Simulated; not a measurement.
**TaN (P-62m): convergence test of the k-point mesh**

How fine a k-point mesh does TaN (P-62m) need? A script is to give a convergence test of the k-point mesh; the system is TaN (P-62m).

Computed with an electronic-structure code, driven from Python. Level of theory: DFT LDA, plane waves, PAW.

## 1. The structure

Symmetry: P-62m, No. 189, hexagonal system. Conventional cell: a = 5.196 Å, b = 5.196 Å, c = 2.911 Å, α = 90.00°, β = 90.00°, γ = 120.00°. Around Ta (site symmetry -6) lie 6 N at 2.16 Å. Around Ta (site symmetry -62m) lie 3 N at 2.04 Å. N (site symmetry m2m) has 5 Ta at 2.04 to 2.16 Å as nearest neighbours.

The script holds or builds the structure itself.

## 2. The code

Contents of run_kconv.py:

```python
"""k-point test for TaN."""

import warnings

import dft as az
from tabulate import tabulate

XC = "LDA"
SMEARING = "fermi_dirac"
SMEARING_WIDTH = 0.1
TOLERANCE = 1e-09

warnings.simplefilter("ignore", az.DeckWarning)

system = (
    az.Lattice.of((5.196, 0.0, 0.0), (-2.598, 4.499868, 0.0), (0.0, 0.0, 2.911))
    .atom("Ta", (1 / 3, 2 / 3, 0.5))
    .atom("Ta", (2 / 3, 1 / 3, 0.5))
    .atom("Ta", (0.0, 0.0, 0.0))
    .atom("N", (0.39285, 0.0, 0.0))
    .atom("N", (0.60715, 0.60715, 0.0))
    .atom("N", (0.0, 0.39285, 0.0))
)

calculation = (
    system.calculation()
    .functional(XC)
    .occupations(SMEARING, width=SMEARING_WIDTH)
    .scf(tolerance=TOLERANCE)
    .pseudopotentials("paw")
    .basis(35 * az.Ry)
)

rows = []
for value in [(2, 2, 3), (2, 2, 4), (3, 3, 5), (4, 4, 6), (5, 5, 8), (6, 6, 9)]:
    rep = calculation.kpoints(*value).run().report
    rows.append((value, rep["free_energy_ev"] / len(rep["lattice"]["sites"]), rep["n_iterations"], rep["n_kpoints"]))

print(tabulate(rows, headers=["mesh", "F/atom (eV)", "iterations", "k-points"], floatfmt=".4f", tablefmt="github"))

# differences from the last row
for row in rows[:-1]:
    shift = 1000 * (row[1] - rows[-1][1])
    print(f"{row[0]}: {shift:+.2f} meV/atom" + ("  (within 2 meV)" if abs(shift) < 2 else ""))
```

## 3. Running it

Started as:

```console
$ python run_kconv.py
```

The log of the run:

```text
| mesh      |   F/atom (eV) |   iterations |   k-points |
|-----------|---------------|--------------|------------|
| (2, 2, 3) |    -5029.5760 |            9 |          4 |
| (2, 2, 4) |    -5029.6055 |            8 |          6 |
| (3, 3, 5) |    -5029.6290 |            8 |          9 |
| (4, 4, 6) |    -5029.6290 |            8 |         16 |
| (5, 5, 8) |    -5029.6329 |            8 |         25 |
| (6, 6, 9) |    -5029.6316 |            8 |         35 |
(2, 2, 3): +55.61 meV/atom
(2, 2, 4): +26.13 meV/atom
(3, 3, 5): +2.63 meV/atom
(4, 4, 6): +2.59 meV/atom
(5, 5, 8): -1.26 meV/atom  (within 2 meV)
```

Wall time 16 s (1 thread of Intel Xeon Platinum 8488C (Sapphire Rapids), shared host); peak memory 0.42 GiB.

## 4. The runs side by side

From the records of these 6 runs:

```
run     k mesh  energy from run 6 (meV/atom)  SCF cycles  CPU time (s)
  1  [2, 2, 3]                         55.61           9           0.8
  2  [2, 2, 4]                         26.13           8          0.84
  3  [3, 3, 5]                          2.63           8           1.6
  4  [4, 4, 6]                          2.59           8           2.2
  5  [5, 5, 8]                         -1.26           8           3.6
  6  [6, 6, 9]                          0.00           8           5.5
```

Energies are free energies F = E - TS of the smeared occupations. 

## 5. Summary of results

```
                              quantity           value
                         runs compared               6
       last run but one, from the last  -1.26 meV/atom
within 5 meV/atom of the last run from       [3, 3, 5]
```

From 5×5×8 on it stays within 2 meV an atom of the value at 6×6×9; the first row (2×2×3) is off by 55.6 meV and the last but one by 1.26 meV. This holds for F at a smearing of 0.1 eV; a narrower one needs a denser mesh. It goes up and down, since the sum over k-points isn't variational. What to keep in mind:
- No spin polarisation was allowed.
- Spin-orbit coupling, which matters for elements this heavy, is left out.
- Shifts are counted from the finest mesh, which is itself no proven limit.
